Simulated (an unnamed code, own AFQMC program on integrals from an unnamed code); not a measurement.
# GeNH (triplet): quantum Monte Carlo beside coupled cluster, cc-pVTZ

How near does AFQMC come to the top of the ladder for GeNH (triplet)?

Program: unnamed code, Gaussian basis, and an in-house AFQMC program on its integrals; all values are calculated. Level of theory: cc-pVTZ, frozen cores. These are calculated values, not measurements.

To be run: PBE (unrestricted); r2SCAN (unrestricted); PBE0 (unrestricted); B3LYP (unrestricted); CCSD(T) on UHF; wB97M-V (unrestricted); B2PLYP (unrestricted); CCSDT(Q) on UHF; CCSD(T) on UHF; Phaseless AFQMC, CISD trial on UHF; Phaseless AFQMC, single-determinant trial on UHF; Free-projection AFQMC, CISD trial on UHF.

1 further run of the same task is left out (it didn't finish).

## Step 1: What is computed

The geometry is a PBE0/def2-TZVP stationary point (not a proven minimum) of the parent state, kept for this charge and spin. No spin-orbit coupling is included. The filled d shell of Ge may be among the frozen orbitals whatever the setting's name suggests; the logs give the count.

3 atoms, charge 0, spin multiplicity 3.

Atoms are counted from 1 here; the program's logs count them from 0.

Bond lengths: Ge1–N2 1.644 Å, N2–H3 1.003 Å. Angles: Ge1–N2–H3 180.0°.

## Step 2: PBE (unrestricted)

Input file in.yaml:

```yaml
crystal:
  periodic: [false, false, false]
  atoms:
    - {symbol: Ge, position_ang: [0.000000, 0.000000, 1.430501]}
    - {symbol: N, position_ang: [0.000000, 0.000000, -0.213910]}
    - {symbol: H, position_ang: [0.000000, 0.000000, -1.216591]}
basis:
  gaussian: {orbitals: cc-pVTZ}
magnetization: {spin_polarized: true, initial_magnetization: 2}
hamiltonian: {xc: {name: PBE}}
output: {orbitals: {seedname: orbitals}}
```

Command:

```sh
dft run in.yaml --threads 1 --pin off --events-out ev --progress --plain --max-ram 8192MiB --backend cpu
```

The log of the run:

```text
Functional definition: PBE
  name "PBE"
  cite "Perdew, Burke & Ernzerhof, Phys. Rev. Lett. 77, 3865 (1996) doi:10.1103/PhysRevLett.77.3865"
  parent pbe
  parameter kappa = 0.804
  parameter beta = 0.06672455060314922
  exchange = pbe_x(kappa = kappa, mu = beta*pi^2/3)
  correlation = pbe_c(beta = beta)
592 factors; their error is unknown
mean field evaluation 1: about -57993.8431 eV, gradient 6.3e1 eV
mean field evaluation 2: about -57842.6344 eV, gradient 1.3e2 eV
mean field evaluation 4: about -58004.7696 eV, gradient 3.2e1 eV
mean field evaluation 8: about -58011.4096 eV, gradient 3.1e-1 eV
mean field evaluation 16: about -58011.4012 eV, gradient 9.4e-5 eV
mean field evaluation 32: about -58009.9864 eV, gradient 4.1e0 eV
mean field evaluation 64: about -58011.3184 eV, gradient 9.9e-1 eV
mean field evaluation 96: about -58010.9835 eV, gradient 2.9e-3 eV
mean field -58011.40121558 eV, -2131.8796731326 hartree, gradient 6.5e-6 eV, S^2 2.006621; 9 other end points of the search recorded, 0 dependent functions left out
reference -58011.40124549 eV, -2131.8796742317 hartree; 21, 19 occupied and 66, 68 virtual orbitals, 592 factors
Total energy: -58011.40124549 eV, -2131.8796742317 hartree
```

It took 7.5 s on 1 thread of AMD EPYC 7R13 (Zen 3), shared host; peak memory 1.7 GiB.

From the report: ⟨S²⟩ of the determinant 2.007 (pure triplet: 2.00).

## Step 3: r2SCAN (unrestricted)

in.yaml: that of step 2 with these lines changed.

```diff
@@ -9,3 +9,2 @@
 magnetization: {spin_polarized: true, initial_magnetization: 2}
-hamiltonian: {xc: {name: PBE}}
-output: {orbitals: {seedname: orbitals}}
+hamiltonian: {xc: {name: r2SCAN}}
```

Same command.

The log of the run (excerpt; [...] marks lines left out):

```text
Functional definition: r2SCAN
  name "r2SCAN"
  cite "Furness, Kaplan, Ning, Perdew & Sun, J. Phys. Chem. Lett. 11, 8208 (2020) doi:10.1021/acs.jpclett.0c02405"
  cite "Furness, Kaplan, Ning, Perdew & Sun, J. Phys. Chem. Lett. 11, 9248 (2020) doi:10.1021/acs.jpclett.0c03077"
  parent r2scan
[...]
592 factors; their error is unknown
[...]
mean field -58020.75301902 eV, -2132.2233455701 hartree, gradient 4.5e-5 eV, S^2 2.014790; 8 other end points of the search recorded, 0 dependent functions left out
reference -58020.75303045 eV, -2132.2233459901 hartree; 21, 19 occupied and 66, 68 virtual orbitals, 592 factors
Total energy: -58020.75303045 eV, -2132.2233459901 hartree
```

Run time: 18 s. Hardware: 1 thread of AMD EPYC 7R13 (Zen 3), shared host; peak memory 1.7 GiB.

From the report: ⟨S²⟩ of the determinant 2.015 (pure triplet: 2.00).

## Step 4: PBE0 (unrestricted)

in.yaml: that of step 3 with these lines changed.

```diff
@@ -9,2 +9,3 @@
 magnetization: {spin_polarized: true, initial_magnetization: 2}
-hamiltonian: {xc: {name: r2SCAN}}
+hamiltonian: {xc: {name: PBE0}}
+output: {orbitals: {seedname: orbitals}}
```

The command is unchanged.

The log of the run:

```text
Functional definition: PBE0
  name "PBE0"
  cite "Adamo & Barone, J. Chem. Phys. 110, 6158 (1999) doi:10.1063/1.478522"
  cite "Perdew, Burke & Ernzerhof, Phys. Rev. Lett. 77, 3865 (1996) doi:10.1103/PhysRevLett.77.3865"
  parent pbe
  parameter a = 0.25
  parameter kappa = 0.804
  parameter beta = 0.06672455060314922
  exchange = (1 - a)*pbe_x(kappa = kappa, mu = beta*pi^2/3) + a*exact_x
  correlation = pbe_c(beta = beta)
652 factors; their error is unknown
mean field evaluation 1: about -57999.9547 eV, gradient 5.2e1 eV
mean field evaluation 2: about -57915.9972 eV, gradient 1.0e2 eV
mean field evaluation 4: about -58009.0876 eV, gradient 2.4e1 eV
mean field evaluation 8: about -58012.7346 eV, gradient 2.0e-1 eV
mean field evaluation 16: about -58012.9407 eV, gradient 1.6e-3 eV
mean field evaluation 32: about -58011.5865 eV, gradient 1.6e0 eV
mean field -58012.94068174 eV, -2131.9362474706 hartree, gradient 2.7e-5 eV, S^2 2.010041; 3 other end points of the search recorded, 0 dependent functions left out
reference -58012.94070464 eV, -2131.9362483121 hartree; 21, 19 occupied and 66, 68 virtual orbitals, 652 factors
Total energy: -58012.94070464 eV, -2131.9362483121 hartree
```

Wall time 4.4 s (1 thread of AMD EPYC 7R13 (Zen 3), shared host); peak memory 1.7 GiB.

From the report: ⟨S²⟩ of the determinant 2.010 (pure triplet: 2.00).

## Step 5: B3LYP (unrestricted)

in.yaml: that of step 4 with these lines changed.

```diff
@@ -9,3 +9,2 @@
 magnetization: {spin_polarized: true, initial_magnetization: 2}
-hamiltonian: {xc: {name: PBE0}}
-output: {orbitals: {seedname: orbitals}}
+hamiltonian: {xc: {name: B3LYP}}
```

The command is unchanged.

The log of the run (excerpt; [...] marks lines left out):

```text
Functional definition: B3LYP
  name "B3LYP"
  cite "Stephens, Devlin, Chabalowski & Frisch, J. Phys. Chem. 98, 11623 (1994) doi:10.1021/j100096a001"
  cite "Becke, Phys. Rev. A 38, 3098 (1988) doi:10.1103/PhysRevA.38.3098"
  cite "Lee, Yang & Parr, Phys. Rev. B 37, 785 (1988) doi:10.1103/PhysRevB.37.785"
  cite "Vosko, Wilk & Nusair, Can. J. Phys. 58, 1200 (1980) doi:10.1139/p80-159"
[...]
649 factors; their error is unknown
[...]
mean field -58023.11408771 eV, -2132.3101132442 hartree, gradient 2.3e-5 eV, S^2 2.007746; 7 other end points of the search recorded, 0 dependent functions left out
reference -58023.11426635 eV, -2132.3101198089 hartree; 21, 19 occupied and 66, 68 virtual orbitals, 649 factors
Total energy: -58023.11426635 eV, -2132.3101198089 hartree
```

It took 7 s on 1 thread of AMD EPYC 7R13 (Zen 3), shared host; peak memory 1.7 GiB.

From the report: ⟨S²⟩ of the determinant 2.008 (pure triplet: 2.00).

## Step 6: CCSD(T) on UHF

in.yaml: that of step 5 with these lines changed.

```diff
@@ -9,2 +9,2 @@
 magnetization: {spin_polarized: true, initial_magnetization: 2}
-hamiltonian: {xc: {name: B3LYP}}
+correlation: {method: ccsd_t, electrons: outside_noble_gas, hamiltonian_folder: ham}
```

Command:

```sh
dft run in.yaml --threads 1 --pin off --events-out ev --progress --plain --max-ram 24576MiB --backend cuda --devices 0, --max-vram 18GiB
```

The log of the run (excerpt; [...] marks lines left out):

```text
Functional definition: HF
  name "HF"
  cite "Fock, Z. Phys. 61, 126 (1930) doi:10.1007/BF01340294"
  parent pbe
[...]
545 factors; integrals over basis functions are off by at most 1.1e-3 eV
[...]
mean field -57969.74565669 eV, -2130.3488595786 hartree, gradient 2.8e-6 eV, S^2 2.035058; 12 other end points of the search recorded, 0 dependent functions left out
determinant -57969.74565669 eV, -2130.3488595786 hartree, with singles and doubles -57976.93502225 eV, -2130.6130638896 hartree
determinant -57969.32564824 eV, -2130.3334245525 hartree, with singles and doubles -57976.53902007 eV, -2130.5985110781 hartree
determinant -57968.02686051 eV, -2130.2856949838 hartree, with singles and doubles -57975.48011573 eV, -2130.5595970611 hartree
determinant -57969.74565669 eV, -2130.3488595786 hartree, with singles and doubles -57976.87319026 eV, -2130.6107916061 hartree
determinant -57969.32564824 eV, -2130.3334245525 hartree, with singles and doubles -57976.47304036 eV, -2130.5960863685 hartree
15 core orbitals not correlated: weight in the atoms' cores, before any rotation towards them, 0.990 or more for the frozen orbitals, at most 0.009 for the correlated occupied ones
reference -57969.74565669 eV, -2130.3488595786 hartree; 6, 4 occupied and 66, 68 virtual orbitals, 545 factors
second order -6.40828779 eV of doubles, -0.00000000 eV of singles
cycle   1  -7.12753436 eV  change   -7.9e-7 eV  update   2.2e-6
perturbative correction -0.27652268 eV, -0.0101620211 hartree
Total energy: -57977.14971373 eV, -2130.6209536561 hartree
```

Wall time 42 s (1 × NVIDIA H100 80GB HBM3 with 1 thread of AMD EPYC 7R13 (Zen 3), shared host); peak host memory 1.7 GiB.

From the report: ⟨S²⟩ of the determinant 2.035 (pure triplet: 2.00); correlation -7.4041 eV; T1 0.018; largest double amplitude 0.07.

This run also writes the integrals to the folder ham.

## Step 7: wB97M-V (unrestricted)

in.yaml: that of step 6 with these lines changed.

```diff
@@ -9,2 +9,3 @@
 magnetization: {spin_polarized: true, initial_magnetization: 2}
-correlation: {method: ccsd_t, electrons: outside_noble_gas, hamiltonian_folder: ham}
+hamiltonian: {xc: {name: wB97M-V}}
+output: {orbitals: {seedname: orbitals}}
```

Command:

```sh
dft run in.yaml --threads 1 --pin off --events-out ev --progress --plain --max-ram 8192MiB --backend cpu
```

The log of the run (excerpt; [...] marks lines left out):

```text
Functional definition: wB97M-V
  name "wB97M-V"
  cite "Mardirossian & Head-Gordon, J. Chem. Phys. 144, 214110 (2016) doi:10.1063/1.4952647"
  cite "Becke, J. Chem. Phys. 107, 8554 (1997) doi:10.1063/1.475007"
  cite "Vydrov & Van Voorhis, J. Chem. Phys. 133, 244103 (2010) doi:10.1063/1.3521275"
  # Of w^i u^j: cxij and so on, Table III.
[...]
  gx(w, u) = 1 - cx + cx01*u + cx10*w
  gss(w, u) = css00 + css04*u^4 + css10*w + css20*w^2 + css43*w^4*u^3
  gos(w, u) = cos00 + cos10*w + (cos20 + cos21*u)*w^2 + (cos60 + cos61*u)*w^6
[...]
      + integral(e_c_pw_mod_opposite_spin*gos(b97_w_opposite, b97_u_opposite)) + vv10(b, c)
642 factors; their error is unknown
118 factors; integrals over basis functions are off by at most 1.2e-4 eV
[...]
mean field -58018.15695960 eV, -2132.1279421459 hartree, gradient 8.6e-6 eV, S^2 2.008147; 3 other end points of the search recorded, 0 dependent functions left out
reference -58018.15699093 eV, -2132.1279432975 hartree; 21, 19 occupied and 66, 68 virtual orbitals, 642 factors
Total energy: -58018.15699093 eV, -2132.1279432975 hartree
```

Run time: 27 s. Hardware: 1 thread of AMD EPYC 7R13 (Zen 3), shared host; peak memory 1.7 GiB.

From the report: ⟨S²⟩ of the determinant 2.008 (pure triplet: 2.00).

## Step 8: B2PLYP (unrestricted)

in.yaml: that of step 7 with these lines changed.

```diff
@@ -9,3 +9,3 @@
 magnetization: {spin_polarized: true, initial_magnetization: 2}
-hamiltonian: {xc: {name: wB97M-V}}
-output: {orbitals: {seedname: orbitals}}
+hamiltonian: {xc: {name: B2PLYP}}
+correlation: {electrons: outside_noble_gas}
```

Same command.

The log of the run (excerpt; [...] marks lines left out):

```text
Functional definition: B2PLYP
  name "B2PLYP"
  cite "Grimme, J. Chem. Phys. 124, 034108 (2006) doi:10.1063/1.2148954"
  cite "Becke, Phys. Rev. A 38, 3098 (1988) doi:10.1103/PhysRevA.38.3098"
  cite "Lee, Yang & Parr, Phys. Rev. B 37, 785 (1988) doi:10.1103/PhysRevB.37.785"
[...]
545 factors; integrals over basis functions are off by at most 1.1e-3 eV
[...]
mean field -58007.30111071 eV, -2131.7289970578 hartree, gradient 1.5e-6 eV, S^2 2.014839; 6 other end points of the search recorded, 0 dependent functions left out
15 core orbitals not correlated: weight in the atoms' cores, before any rotation towards them, 0.987 or more for the frozen orbitals, at most 0.011 for the correlated occupied ones
reference -58007.30122407 eV, -2131.7290012238 hartree; 6, 4 occupied and 66, 68 virtual orbitals, 545 factors
second order -7.90177014 eV of doubles, -0.00000000 eV of singles
Total energy: -58009.43470201 eV, -2131.8074050918 hartree
```

Run time: 11 s. Hardware: 1 thread of AMD EPYC 7R13 (Zen 3), shared host; peak memory 1.7 GiB.

From the report: ⟨S²⟩ of the determinant 2.015 (pure triplet: 2.00).

## Step 9: CCSDT(Q) on UHF

in.yaml: that of step 8 with these lines changed.

```diff
@@ -9,3 +9,2 @@
 magnetization: {spin_polarized: true, initial_magnetization: 2}
-hamiltonian: {xc: {name: B2PLYP}}
-correlation: {electrons: outside_noble_gas}
+correlation: {method: ccsdt_q, electrons: outside_noble_gas}
```

Command:

```sh
dft run in.yaml --threads 1 --pin off --events-out ev --progress --plain --max-ram 24576MiB --backend cuda --devices 0, --max-vram 18GiB
```

The log of the run (excerpt; [...] marks lines left out):

```text
Functional definition: HF
  name "HF"
  cite "Fock, Z. Phys. 61, 126 (1930) doi:10.1007/BF01340294"
  parent pbe
[...]
989 factors; integrals over basis functions are off by at most 1.7e-7 eV
[...]
mean field -57969.74577495 eV, -2130.3488639243 hartree, gradient 1.3e-6 eV, S^2 2.035058; 11 other end points of the search recorded, 0 dependent functions left out
determinant -57969.74577495 eV, -2130.3488639243 hartree, with singles and doubles -57976.93516514 eV, -2130.6130691407 hartree
determinant -57969.32577011 eV, -2130.3334290312 hartree, with singles and doubles -57976.53915979 eV, -2130.5985162126 hartree
determinant -57968.02697635 eV, -2130.2856992410 hartree, with singles and doubles -57975.48024860 eV, -2130.5596019440 hartree
determinant -57969.74577495 eV, -2130.3488639243 hartree, with singles and doubles -57976.87331175 eV, -2130.6107960705 hartree
determinant -57969.32577011 eV, -2130.3334290312 hartree, with singles and doubles -57976.47316124 eV, -2130.5960908107 hartree
15 core orbitals not correlated: weight in the atoms' cores, before any rotation towards them, 0.990 or more for the frozen orbitals, at most 0.009 for the correlated occupied ones
reference -57969.74577495 eV, -2130.3488639243 hartree; 6, 4 occupied and 66, 68 virtual orbitals, 989 factors
second order -6.40831446 eV of doubles, -0.00000000 eV of singles
cycle   1  -6.84283329 eV  change   -4.3e-1 eV  update   7.8e-2
[...]
cycle  28  -7.53743400 eV  change   -7.1e-8 eV  update   2.9e-7
perturbative correction -0.08373092 eV, -0.0030770547 hartree
Total energy: -57977.36693987 eV, -2130.6289365695 hartree
```

It took 53 s on 1 × NVIDIA H100 80GB HBM3 with 1 thread of AMD EPYC 7R13 (Zen 3), shared host; peak host memory 1.7 GiB.

From the report: ⟨S²⟩ of the determinant 2.035 (pure triplet: 2.00); correlation -7.6212 eV; T1 0.022; largest double amplitude 0.49.

(Part 1 of 2 ends here.)
